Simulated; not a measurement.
**LiAl5B: a trial structure relaxed**

The task: take a trial cell of LiAl5B to zero force and stress.

Program: an electronic-structure code. Level of theory: DFT PBE, scalar-relativistic, plane waves, PAW. These are calculated values, not measurements.

## (1) The starting structure

It takes space group P4/mmm (No. 123, tetragonal). The conventional cell has a = 3.795 Å, b = 3.795 Å, c = 6.135 Å, α = 90.00°, β = 90.00°, γ = 90.00°. Li (site symmetry 4/mmm) has 12 Al at 2.68 to 2.69 Å and 2 B at 3.07 Å as nearest neighbours. Al (site symmetry 2mm) has 2 B at 2.23 Å and 1 Al at 2.33 Å as nearest neighbours. Al (site symmetry 4/mmm) is surrounded by 4 Li at 2.68 Å and 8 Al at 2.69 Å. B (site symmetry 4/mmm) is surrounded by 8 Al at 2.23 Å and 2 Li at 3.07 Å.

As a file:

```xyz
7
Lattice="3.7954 0.0000 0.0000 0.0000 3.7954 0.0000 0.0000 0.0000 6.1347" Properties=species:S:1:pos:R:3 pbc="T T T"
Li    0.0000    0.0000    0.0000
Al    0.0000    1.8977    1.9013
Al    0.0000    1.8977    4.2334
Al    1.8977    0.0000    1.9013
Al    1.8977    0.0000    4.2334
Al    1.8977    1.8977    0.0000
B     0.0000    0.0000    3.0674
```

The cell is invented: species swapped into a database cell of TmGa5Co (P4/mmm, No. 123), with Li on the Tm sites, Al on the Ga sites and B on the Co sites. Its size is a rough estimate.

## (2) Probe: one point on a coarse mesh

The input, input.yaml:

```yaml
crystal:
  lattice:
    - [3.79544207, 0.0, 0.0]
    - [0.0, 3.79544207, 0.0]
    - [0.0, 0.0, 6.13473291]
  atoms:
    - { symbol: Li, position: [0.0, 0.0, 0.0] }
    - { symbol: Al, position: [0.0, 0.5, 0.30992502] }
    - { symbol: Al, position: [0.0, 0.5, 0.69007498] }
    - { symbol: Al, position: [0.5, 0.0, 0.30992502] }
    - { symbol: Al, position: [0.5, 0.0, 0.69007498] }
    - { symbol: Al, position: [0.5, 0.5, 0.0] }
    - { symbol: B, position: [0.0, 0.0, 0.5] }
basis:
  ecutwfc: 420
kpoints:
  mp_grid: { grid: [4, 4, 4] }
hamiltonian:
  xc: pbe
scf:
  occupations: { method: gaussian, width: 0.1 }
  lower_state_search: "off"
output:
  forces: true
  stress: true
  eigenvalues: true
```

The run is started by

```sh
dft run input.yaml --threads 1 --pin off --max-ram 2048MiB --backend cpu --events-out ev --progress --plain --runs-dir out
```

The program printed, shortened:

```text
[...]
SCF converged after 6 iterations
Free energy (F): -3045.881995 eV
[...]
E sigma→0 (E₀):  -3045.873588 eV
Entropy (-TS):   -0.016814 eV (-2.402 meV/atom)
Fermi energy:    9.061681 eV
[...]
--- Forces (eV/Å), atoms counted from 1 ---
  atom   1  Li    -0.00000000     0.00000000     0.00000000
  atom   2  Al     0.00000000     0.00000000    -2.27068881
  atom   3  Al     0.00000000     0.00000000     2.27068881
  atom   4  Al     0.00000000     0.00000000    -2.27068881
  atom   5  Al     0.00000000     0.00000000     2.27068881
  atom   6  Al     0.00000000     0.00000000     0.00000000
  atom   7  B     -0.00000000    -0.00000000     0.00000000
[...]
--- Stress (GPa, compression-positive) ---
       15.309985       0.000000       0.000000
        0.000000      15.309985       0.000000
        0.000000       0.000000      32.554790
  P = ⅓ Tr σ = 21.0583 GPa (210.583 kbar)
--- Band table (eV; the first three rows and the last of 18) ---
  k-point 0: bands = ["-36.9981", "-3.7031", "0.4804", "1.0482", "4.5927", "4.5927", "7.2740", "7.6045", "7.9788", "9.0372", "9.0372", "9.6749", "9.6749", "10.2750", "12.0178", "12.3936", "13.1304", "14.3471"]
[...]
```

It took 1.6 s on 1 thread of Arm Neoverse V2, shared host; peak memory 0.32 GiB.

From the probe: pressure 21.1 GPa, largest force 2.27 eV/Å, gap on this mesh none (metal). A guess like this is first relaxed loosely on the coarse mesh.

## (3) A loose first relaxation

Changes to input.yaml since step 2:

```diff
@@ -26 +26,6 @@
   eigenvalues: true
+relax:
+  adjacent_minimum: "off"
+  f_tol: 0.04
+  max_steps: 70
+  cell: { stress_tol: 0.4 }
```

The run is started by

```sh
dft run input.yaml --threads 1 --pin off --max-ram 2048MiB --backend cpu --events-out ev --progress --plain --runs-dir out
```

The program printed:

```text
Warning: RAYON_NUM_THREADS=1 ignored (pool sized by the plan → 1); use --threads N
Engine: dft, aarch64-unknown-linux-gnu
Pseudopotentials: kind: paw
Pseudopotential: Li, paw, valence charge 3, recommended cutoff 420 eV (normal), Li.paw
Pseudopotential: Al, paw, valence charge 3, recommended cutoff 420 eV (normal), Al.paw
Pseudopotential: B, paw, valence charge 3, recommended cutoff 420 eV (normal), B.paw
Functional definition: PBE
  parameter kappa = 0.804
  parameter beta = 0.06672455060314922
  exchange = pbe_x(kappa = kappa, mu = beta*pi^2/3)
  correlation = pbe_c(beta = beta)
Crystal: 7 atoms, lattice volume = 88.373 Å³
Basis set: ecut = 420 eV, 1725 PW (Γ), exchange–correlation on 54×54×90 points (8 copies of the dense FFT grid, shifted against one another)
Bands: 18, of which v1, the nominal top of the filled ones, is band 11 counted from 1 (10 counted from 0)
Symmetry: 16 space group operations
Space group: P4/mmm (ITA 123), of the structure as read, at distance tolerance 4.5e-5 Å
k-points: 18 of 64
Non-local potential: Li, projectors of the file, l = 0: 3, l = 1: 2, l = 2: 1
Non-local potential: Al, projectors of the file, l = 0: 2, l = 1: 2, l = 2: 1
Non-local potential: B, projectors of the file, l = 0: 2, l = 1: 2, l = 2: 1
PAW form: soft (Blöchl's): semilocal exchange-correlation on the pseudo side does not see the compensation charge
PAW one-centre angular grid: Li, 110 points (default); XC on 64 Gauss nodes
PAW one-centre angular grid: Al, 110 points (default); XC on 64 Gauss nodes
PAW one-centre angular grid: B, 110 points (default); XC on 64 Gauss nodes
Initial density: superposition of atomic densities (neutral atoms: chi_scale 0, normalization atom), corrected by the library's trained network
Initial wavefunctions: pseudopotential atomic-orbital guess
Functional: x = pbe(κ = 0.804, μ = 0.2195149727645171), c = pbe(β = 0.06672455060314922)
SCF iter   1: F=—  HF=-3045.888248 eV  |F-HF|=—  |Δ(HF+E_count)|=         —  Δρ=3.17e-3  dr2=2.66e-2  ethr=1.77e-3  ⟨swp⟩=7.2  Hψ=2033  notcnv=0  defer=2
preconditioner: auto → Kerker (q_TF=auto, 2.147 Å⁻¹)  [metal: Δε(μ)=0.061 eV  Ē_g=8.122 eV  σ=0.100 eV  W_gap=0.33  n_scr=16 (ndim 8)  ℏωp=17.2 eV  f_vac=0.000  D(μ)=3.11/eV (n_scr^D=20)]
SCF iter   2: F=—  HF=-3045.884217 eV  |F-HF|=—  |Δ(HF+E_count)|=   4.03e-3  Δρ=1.87e-3  dr2=9.24e-3  ethr=1.27e-4  ⟨swp⟩=1.0  Hψ=468  notcnv=0  defer=2
SCF iter   3: F=—  HF=-3045.882019 eV  |F-HF|=—  |Δ(HF+E_count)|=   2.20e-3  Δρ=3.14e-4  dr2=1.26e-4  ethr=4.40e-5  ⟨swp⟩=2.7  Hψ=430  notcnv=0  defer=2
SCF iter   4: F=—  HF=-3045.881987 eV  |F-HF|=—  |Δ(HF+E_count)|=   3.17e-5  Δρ=1.20e-4  dr2=1.85e-5  ethr=6.01e-7  ⟨swp⟩=1.3  Hψ=323  notcnv=0  defer=2
SCF iter   5: F=—  HF=-3045.881995 eV  |F-HF|=—  |Δ(HF+E_count)|=   7.65e-6  Δρ=2.16e-5  dr2=4.36e-7  ethr=8.80e-8  ⟨swp⟩=2.1  Hψ=451  notcnv=0  defer=2
SCF iter   6: F=-3045.881995 eV  HF=-3045.881995 eV  |F-HF|=1.83e-9  |Δ(HF+E_count)|=   9.31e-9  Δρ=4.48e-6  dr2=2.04e-8  ethr=4.76e-10  ⟨swp⟩=8.5  Hψ=1594  notcnv=0
SCF 1 converged in 6 iterations: F = -3045.881995 eV  dr2 = 2.04e-8
relax step   1: F+E_penalty+E_count = -3045.88199507 eV  Δ(F+E_penalty+E_count) = +0.000e0 eV  max|allowed force component| = 2.271e0 eV/Å  Δτ_max = 0.0000 Å  P = +21.058 GPa  Ω = 88.373 Å³  (6 SCF iters, dr2 threshold 1.00e-7 eV, accepted)
Crystal: 7 atoms, lattice volume = 97.070 Å³
Basis set: ecut = 420 eV, 1909 PW (Γ), exchange–correlation on 54×54×90 points (8 copies of the dense FFT grid, shifted against one another)
Initial density: handed on by an earlier stage of this run
Initial wavefunctions: those handed on with the density
iter 1 solved again at ethr=3.63e-4 eV; its pass at ethr=3.10e-3 eV (dr2=7.61e-2 eV) is discarded
SCF iter   1: F=—  HF=-3046.931967 eV  |F-HF|=—  |Δ(HF+E_count)|=         —  Δρ=6.09e-3  dr2=7.63e-2  ethr=3.63e-4  ⟨swp⟩=1.2  Hψ=2257  notcnv=0
preconditioner: auto → Kerker (q_TF=auto, 2.114 Å⁻¹)  [metal: Δε(μ)=0.114 eV  Ē_g=7.657 eV  σ=0.100 eV  W_gap=0.50  n_scr=16 (ndim 8)  ℏωp=16.4 eV  f_vac=0.000  D(μ)=3.62/eV (n_scr^D=36)]
SCF iter   2: F=—  HF=-3046.908619 eV  |F-HF|=—  |Δ(HF+E_count)|=   2.33e-2  Δρ=2.80e-3  dr2=1.40e-2  ethr=3.63e-4  ⟨swp⟩=1.7  Hψ=369  notcnv=0
preconditioner: auto → none  [insulator: Δε(μ)=0.140 eV  Ē_g=7.664 eV  σ=0.100 eV  W_gap=0.53  n_scr=16 (ndim 8)  ℏωp=16.4 eV  f_vac=0.000  D(μ)=3.40/eV (n_scr^D=28)  ε∞_Penn≈5.6]
SCF iter   3: F=—  HF=-3046.902660 eV  |F-HF|=—  |Δ(HF+E_count)|=   5.96e-3  Δρ=5.79e-4  dr2=9.70e-4  ethr=6.65e-5  ⟨swp⟩=2.3  Hψ=490  notcnv=0
SCF iter   4: F=—  HF=-3046.902551 eV  |F-HF|=—  |Δ(HF+E_count)|=   1.09e-4  Δρ=3.28e-4  dr2=7.19e-4  ethr=4.62e-6  ⟨swp⟩=2.1  Hψ=446  notcnv=0
SCF iter   5: F=—  HF=-3046.902409 eV  |F-HF|=—  |Δ(HF+E_count)|=   1.42e-4  Δρ=8.60e-5  dr2=1.21e-5  ethr=3.43e-6  ⟨swp⟩=2.0  Hψ=379  notcnv=0
SCF iter   6: F=—  HF=-3046.902373 eV  |F-HF|=—  |Δ(HF+E_count)|=   3.52e-5  Δρ=2.73e-5  dr2=8.34e-7  ethr=5.76e-8  ⟨swp⟩=2.4  Hψ=480  notcnv=0
SCF iter   7: F=-3046.902373 eV  HF=-3046.902373 eV  |F-HF|=1.48e-8  |Δ(HF+E_count)|=   2.24e-7  Δρ=4.91e-6  dr2=2.81e-8  ethr=3.33e-9  ⟨swp⟩=5.3  Hψ=1337  notcnv=0
SCF 2 converged in 7 iterations: F = -3046.902373 eV  dr2 = 2.81e-8
relax step   2: F+E_penalty+E_count = -3046.90237320 eV  Δ(F+E_penalty+E_count) = -1.020e0 eV  max|allowed force component| = 1.059e0 eV/Å  Δτ_max = 0.0223 Å  P = +7.707 GPa  Ω = 97.070 Å³  energy of the carried Pulay correction = -4.074e-3 eV  (7 SCF iters, dr2 threshold 7.00e-7 eV, accepted)
Crystal: 7 atoms, lattice volume = 102.170 Å³
Basis set: ecut = 420 eV, 2031 PW (Γ), exchange–correlation on 54×54×90 points (8 copies of the dense FFT grid, shifted against one another)
iter 1 solved again at ethr=1.68e-4 eV; its pass at ethr=3.10e-3 eV (dr2=3.52e-2 eV) is discarded
SCF iter   1: F=—  HF=-3047.223079 eV  |F-HF|=—  |Δ(HF+E_count)|=         —  Δρ=4.32e-3  dr2=3.52e-2  ethr=1.68e-4  ⟨swp⟩=1.1  Hψ=2224  notcnv=0
preconditioner: auto → none  [insulator: Δε(μ)=0.360 eV  Ē_g=7.391 eV  σ=0.100 eV  W_gap=0.78  n_scr=16 (ndim 8)  ℏωp=16.0 eV  f_vac=0.000  D(μ)=2.85/eV (n_scr^D=16)  ε∞_Penn≈5.7]
SCF iter   2: F=—  HF=-3047.212265 eV  |F-HF|=—  |Δ(HF+E_count)|=   1.08e-2  Δρ=1.34e-3  dr2=2.21e-3  ethr=1.68e-4  ⟨swp⟩=2.4  Hψ=473  notcnv=0
SCF iter   3: F=—  HF=-3047.211223 eV  |F-HF|=—  |Δ(HF+E_count)|=   1.04e-3  Δρ=3.08e-4  dr2=1.34e-4  ethr=1.05e-5  ⟨swp⟩=2.3  Hψ=483  notcnv=0
SCF iter   4: F=—  HF=-3047.211234 eV  |F-HF|=—  |Δ(HF+E_count)|=   1.17e-5  Δρ=1.69e-4  dr2=2.46e-4  ethr=6.37e-7  ⟨swp⟩=2.2  Hψ=445  notcnv=0
SCF iter   5: F=—  HF=-3047.211190 eV  |F-HF|=—  |Δ(HF+E_count)|=   4.46e-5  Δρ=2.42e-5  dr2=1.85e-6  ethr=6.37e-7  ⟨swp⟩=2.0  Hψ=394  notcnv=0
SCF iter   6: F=-3047.211189 eV  HF=-3047.211189 eV  |F-HF|=1.91e-9  |Δ(HF+E_count)|=   2.34e-7  Δρ=4.87e-6  dr2=2.26e-8  ethr=3.33e-9  ⟨swp⟩=5.5  Hψ=1383  notcnv=0
SCF 3 converged in 6 iterations: F = -3047.211189 eV  dr2 = 2.26e-8
relax step   3: F+E_penalty+E_count = -3047.21118935 eV  Δ(F+E_penalty+E_count) = -3.088e-1 eV  max|allowed force component| = 1.637e-1 eV/Å  Δτ_max = 0.0284 Å  P = +2.107 GPa  Ω = 102.170 Å³  energy of the carried Pulay correction = -6.290e-3 eV  (6 SCF iters, dr2 threshold 7.00e-7 eV, accepted)
Crystal: 7 atoms, lattice volume = 104.656 Å³
Basis set: ecut = 420 eV, 2087 PW (Γ), exchange–correlation on 54×54×90 points (8 copies of the dense FFT grid, shifted against one another)
iter 1 solved again at ethr=3.00e-5 eV; its pass at ethr=3.10e-3 eV (dr2=6.30e-3 eV) is discarded
SCF iter   1: F=—  HF=-3047.245888 eV  |F-HF|=—  |Δ(HF+E_count)|=         —  Δρ=1.57e-3  dr2=6.59e-3  ethr=3.00e-5  ⟨swp⟩=1.1  Hψ=2158  notcnv=0
preconditioner: auto → none  [insulator: Δε(μ)=0.256 eV  Ē_g=7.287 eV  σ=0.100 eV  W_gap=0.65  n_scr=16 (ndim 8)  ℏωp=15.8 eV  f_vac=0.000  D(μ)=2.26/eV (n_scr^D=16)  ε∞_Penn≈5.7]
SCF iter   2: F=—  HF=-3047.245330 eV  |F-HF|=—  |Δ(HF+E_count)|=   5.58e-4  Δρ=1.13e-3  dr2=9.24e-3  ethr=3.00e-5  ⟨swp⟩=2.0  Hψ=457  notcnv=0
SCF iter   3: F=—  HF=-3047.244320 eV  |F-HF|=—  |Δ(HF+E_count)|=   1.01e-3  Δρ=6.91e-4  dr2=2.63e-3  ethr=3.00e-5  ⟨swp⟩=1.9  Hψ=387  notcnv=0
SCF iter   4: F=—  HF=-3047.243910 eV  |F-HF|=—  |Δ(HF+E_count)|=   4.10e-4  Δρ=2.90e-4  dr2=1.88e-4  ethr=1.25e-5  ⟨swp⟩=1.0  Hψ=324  notcnv=0
SCF iter   5: F=—  HF=-3047.243922 eV  |F-HF|=—  |Δ(HF+E_count)|=   1.22e-5  Δρ=6.50e-5  dr2=6.83e-6  ethr=8.94e-7  ⟨swp⟩=1.4  Hψ=342  notcnv=0
SCF iter   6: F=-3047.243920 eV  HF=-3047.243920 eV  |F-HF|=5.03e-8  |Δ(HF+E_count)|=   2.03e-6  Δρ=7.81e-6  dr2=8.50e-8  ethr=3.33e-9  ⟨swp⟩=3.9  Hψ=1417  notcnv=0
SCF 4 converged in 6 iterations: F = -3047.243920 eV  dr2 = 8.50e-8
relax step   4: F+E_penalty+E_count = -3047.24392026 eV  Δ(F+E_penalty+E_count) = -3.273e-2 eV  max|allowed force component| = 7.782e-2 eV/Å  Δτ_max = 0.0032 Å  P = +0.037 GPa  Ω = 104.656 Å³  energy of the carried Pulay correction = -7.329e-3 eV  (6 SCF iters, dr2 threshold 7.00e-7 eV, accepted)
Crystal: 7 atoms, lattice volume = 104.619 Å³
iter 1 solved again at ethr=1.43e-5 eV; its pass at ethr=3.10e-3 eV (dr2=3.00e-3 eV) is discarded
SCF iter   1: F=—  HF=-3047.245723 eV  |F-HF|=—  |Δ(HF+E_count)|=         —  Δρ=6.92e-4  dr2=3.03e-3  ethr=1.43e-5  ⟨swp⟩=1.1  Hψ=1847  notcnv=0
preconditioner: auto → none  [insulator: Δε(μ)=0.232 eV  Ē_g=7.286 eV  σ=0.100 eV  W_gap=0.79  n_scr=16 (ndim 8)  ℏωp=15.8 eV  f_vac=0.000  D(μ)=2.53/eV (n_scr^D=16)  ε∞_Penn≈5.7]
SCF iter   2: F=—  HF=-3047.245769 eV  |F-HF|=—  |Δ(HF+E_count)|=   4.55e-5  Δρ=5.69e-4  dr2=3.25e-3  ethr=1.43e-5  ⟨swp⟩=1.9  Hψ=391  notcnv=0
SCF iter   3: F=—  HF=-3047.245283 eV  |F-HF|=—  |Δ(HF+E_count)|=   4.86e-4  Δρ=1.34e-4  dr2=1.72e-5  ethr=1.43e-5  ⟨swp⟩=1.6  Hψ=348  notcnv=0
SCF iter   4: F=—  HF=-3047.245352 eV  |F-HF|=—  |Δ(HF+E_count)|=   6.95e-5  Δρ=1.93e-5  dr2=7.81e-7  ethr=8.20e-8  ⟨swp⟩=2.4  Hψ=478  notcnv=0
iter 5 did not close the SCF: its close was put off for the readings that it lacked (scf_convergence_deferred on its scf_iter line)
SCF iter   5: F=-3047.245352 eV  HF=-3047.245352 eV  |F-HF|=3.90e-9  |Δ(HF+E_count)|=   6.77e-8  Δρ=2.71e-6  dr2=1.03e-8  ethr=3.72e-9  ⟨swp⟩=1.8  Hψ=359  notcnv=0
SCF iter   6: F=-3047.245352 eV  HF=-3047.245352 eV  |F-HF|=1.41e-11  |Δ(HF+E_count)|=   1.09e-9  Δρ=6.97e-7  dr2=4.43e-10  ethr=4.90e-11  ⟨swp⟩=2.2  Hψ=951  notcnv=0
SCF 5 converged in 6 iterations: F = -3047.245352 eV  dr2 = 4.43e-10
relax step   5: F+E_penalty+E_count = -3047.24535227 eV  Δ(F+E_penalty+E_count) = -1.432e-3 eV  max|allowed force component| = 2.931e-2 eV/Å  Δτ_max = 0.0051 Å  P = -0.027 GPa  Ω = 104.619 Å³  energy of the carried Pulay correction = -7.314e-3 eV  (6 SCF iters, dr2 threshold 3.78e-7 eV, accepted)
Basis set: ecut = 420 eV, 2087 PW (Γ), exchange–correlation on 54×54×96 points (8 copies of the dense FFT grid, shifted against one another)
Initial wavefunctions: pseudopotential atomic-orbital guess (no wavefunctions were taken with the density)
iter 1 solved again at ethr=4.92e-7 eV; its pass at ethr=3.10e-3 eV (dr2=1.03e-4 eV) is discarded
SCF iter   1: F=—  HF=-3047.265245 eV  |F-HF|=—  |Δ(HF+E_count)|=         —  Δρ=3.48e-4  dr2=9.54e-6  ethr=4.92e-7  ⟨swp⟩=2.4  Hψ=2637  notcnv=0
preconditioner: auto → none  [insulator: Δε(μ)=0.226 eV  Ē_g=7.287 eV  σ=0.100 eV  W_gap=0.76  n_scr=16 (ndim 8)  ℏωp=15.8 eV  f_vac=0.000  D(μ)=2.51/eV (n_scr^D=16)  ε∞_Penn≈5.7]
SCF iter   2: F=—  HF=-3047.265396 eV  |F-HF|=—  |Δ(HF+E_count)|=   1.51e-4  Δρ=1.76e-4  dr2=2.39e-6  ethr=4.54e-8  ⟨swp⟩=2.6  Hψ=505  notcnv=0
SCF iter   3: F=—  HF=-3047.265484 eV  |F-HF|=—  |Δ(HF+E_count)|=   8.87e-5  Δρ=1.24e-5  dr2=8.71e-7  ethr=1.14e-8  ⟨swp⟩=2.0  Hψ=514  notcnv=0
SCF iter   4: F=—  HF=-3047.265484 eV  |F-HF|=—  |Δ(HF+E_count)|=   7.39e-8  Δρ=5.68e-6  dr2=8.44e-8  ethr=4.15e-9  ⟨swp⟩=1.8  Hψ=364  notcnv=0
iter 5 did not close the SCF: its close was put off for the readings that it lacked (scf_convergence_deferred on its scf_iter line)
SCF iter   5: F=-3047.265484 eV  HF=-3047.265484 eV  |F-HF|=2.88e-10  |Δ(HF+E_count)|=   2.37e-8  Δρ=1.64e-6  dr2=2.84e-9  ethr=4.02e-10  ⟨swp⟩=1.2  Hψ=327  notcnv=0
SCF iter   6: F=-3047.265484 eV  HF=-3047.265484 eV  |F-HF|=1.82e-11  |Δ(HF+E_count)|=   1.59e-9  Δρ=2.11e-7  dr2=3.23e-11  ethr=1.35e-11  ⟨swp⟩=2.1  Hψ=990  notcnv=0
SCF 6 converged in 6 iterations: F = -3047.265484 eV  dr2 = 3.23e-11
relax step   6: F+E_penalty+E_count = -3047.26548434 eV  Δ(F+E_penalty+E_count) = -2.013e-2 eV  max|allowed force component| = 2.854e-2 eV/Å  Δτ_max = 0.0000 Å  P = +0.189 GPa  Ω = 104.619 Å³  stress off target by 2.21e-1 GPa  SCF on the basis re-selected at this cell (its energy is not comparable with the rows above)  (6 SCF iters)
basis re-selected at this cell: Δ(F+E_penalty+E_count) = -2.013e-2 eV, ΔP = +0.217 GPa vs the last step (what re-selecting the basis moved, of the pressure what is left beyond the Pulay correction that the steps carried, after the strain that the cell walked since its last selection, with what the two solves' SCF thresholds leave and, on support functions, any second-order correction that the steps lacked; it is no measure of the basis error at this ecutwfc). The dense FFT grid was sized anew with the basis: this SCF ran on 27×27×48 points, the steps before it on 27×27×45, so part of this shift can come from that change (see relax.cell in the input reference). This SCF's stress stands 2.21e-1 GPa from its target on what of the cell is left free (relax.cell.stress_tol is 4.00e-1 GPa) and its largest allowed force component is 2.85e-2 eV/Å (relax.f_tol is 4.00e-2 eV/Å): within both
SCF converged after 6 iterations
Free energy (F): -3047.265484 eV
Harris-Foulkes:  -3047.265484 eV  (|F-HF|=1.82e-11)
Internal energy: -3047.252927 eV  (E = F + TS)
E sigma→0 (E₀):  -3047.259206 eV
Entropy (-TS):   -0.012558 eV (-1.794 meV/atom)
Fermi energy:    7.155445 eV
--- Per-component energies (eV) ---
  E_band       = -26.676047
  E_kinetic    = 180.609019
  E_local      = -113.251940  (includes V_loc(G=0)·N_el)
  E_nonlocal   = 31.319243
  E_hartree    = 51.816786
  E_xc         = -240.291851
  E_vxc        = -195.162403  (∫ρ·V_xc dr)
  E_paw        = -2436.485952  (= ΣΔE_a)
  E_vpaw       = -33.823551  (= ΣTr[D̂ρ^β])
  E_aug_tail   = 0.000003  (compensation charges beyond the density's cutoff)
  E_ewald      = -520.968235
  E_smearing   = -0.012558  (= −TS)
  E_closure    = 0.000000  (closes the sum)
  Σ components = -3047.265484   (vs F -3047.265484, Δ=0.00e0)
--- Forces (eV/Å), atoms counted from 1 ---
  atom   1  Li    -0.00000000     0.00000000     0.00000000
  atom   2  Al     0.00000000     0.00000000    -0.02853906
  atom   3  Al     0.00000000     0.00000000     0.02853906
  atom   4  Al     0.00000000     0.00000000    -0.02853906
  atom   5  Al     0.00000000     0.00000000     0.02853906
  atom   6  Al     0.00000000     0.00000000     0.00000000
  atom   7  B     -0.00000000     0.00000000     0.00000000
  max |Σ_I F_I| component: 1.73e-17 eV/Å
--- Stress (GPa, compression-positive) ---
        0.173378       0.000000       0.000000
        0.000000       0.173378       0.000000
        0.000000       0.000000       0.221382
  P = ⅓ Tr σ = 0.1894 GPa (1.894 kbar)
--- Band table (eV; the first three rows and the last of 18) ---
  k-point 0: bands = ["-38.8718", "-4.1036", "-0.9542", "-0.2945", "4.0265", "4.0265", "6.0012", "6.2258", "6.5567", "7.5286", "7.5286", "7.7389", "7.7389", "8.7718", "8.8106", "9.7547", "10.2750", "12.0674"]
  k-point 1: bands = ["-38.8718", "-4.0166", "-1.7514", "0.9022", "4.0946", "4.0946", "4.6765", "6.3563", "6.6068", "6.6068", "6.8047", "8.1838", "8.6804", "9.0408", "9.0408", "10.7075", "11.1441", "12.6878"]
  k-point 2: bands = ["-38.8718", "-3.9094", "-2.1831", "2.3934", "3.0275", "4.1740", "4.1740", "6.2033", "6.2033", "6.5443", "6.8779", "7.7001", "8.5530", "10.2333", "10.2333", "11.5634", "11.5634", "11.9840"]
  k-point 17: bands = ["-38.8710", "-0.9431", "0.6969", "0.6969", "1.8035", "2.2634", "2.2634", "2.5954", "2.6388", "6.9293", "6.9293", "7.4782", "8.4169", "8.4169", "8.5061", "8.5581", "8.8551", "14.9560"]
--- Relaxed structure (5 steps of the walk, 5 accepted, 1 SCFs on fresh bases) ---
  F+E_penalty+E_count = -3047.26548434 eV   max|allowed force component| = 2.854e-2 eV/Å   (the final SCF, on the basis selected at the relaxed cell)
  cell:  # Å, volume = 104.6191 Å³
    - [3.907453152682866, 0.0, 0.0]
    - [0.0, 3.907453152682866, 0.0]
    - [0.0, 0.0, 6.852092462930307]
  atoms:
    - { symbol: Li, position: [9.106597740937442e-35, -3.964314936975254e-36, 4.0395831906764815e-20] }
    - { symbol: Al, position: [-1.5177662901562402e-35, 0.5, 0.30137997724099536] }
    - { symbol: Al, position: [-1.5177662901562402e-35, 0.5, 0.6986200227590047] }
    - { symbol: Al, position: [0.5, 3.171451949580204e-35, 0.30137997724099536] }
    - { symbol: Al, position: [0.5, 5.946472405462882e-36, 0.6986200227590047] }
    - { symbol: Al, position: [0.5, 0.5, 4.0395831906764815e-20] }
    - { symbol: B, position: [3.851048795918819e-36, -1.4667965266808444e-35, 0.5] }
```

Wall time 11 s (1 thread of Arm Neoverse V2, shared host); peak memory 0.35 GiB.

Step by step:

| step | energy from step 1 (eV/cell) | largest force component (eV/Å) | pressure (GPa) | volume (Å³) |
| --- | --- | --- | --- | --- |
| 1 | 0.0000 | 2.2707 | 21.06 | 88.37 |
| 2 | -1.0204 | 1.0589 | 7.71 | 97.07 |
| 3 | -1.3292 | 0.1637 | 2.11 | 102.17 |
| 4 | -1.3619 | 0.0778 | 0.04 | 104.66 |
| 5 | -1.3634 | 0.0293 | -0.03 | 104.62 |
| 6 | -1.3835 | 0.0285 | 0.19 | 104.62 |

Step 1 is the start. Step 6 repeats the geometry before it on a plane-wave basis chosen anew for that cell, so its energy need not be comparable with the rows above.

|  | before | after | change |
| --- | --- | --- | --- |
| a (Å) | 3.795 | 3.907 | +3.0 % |
| b (Å) | 3.795 | 3.907 | +3.0 % |
| c (Å) | 6.135 | 6.852 | +11.7 % |
| volume (Å³/atom) | 12.62 | 14.95 | +18.4 % |
| shortest distance (Å) | 2.227 | 2.381 | +6.9 % |
| space group (0.01 Å) | P4/mmm | P4/mmm | same |

Forces and stress were held to the start's 16 operations: a distortion of lower symmetry was not tested.

(Continued in part 2 of 2.)
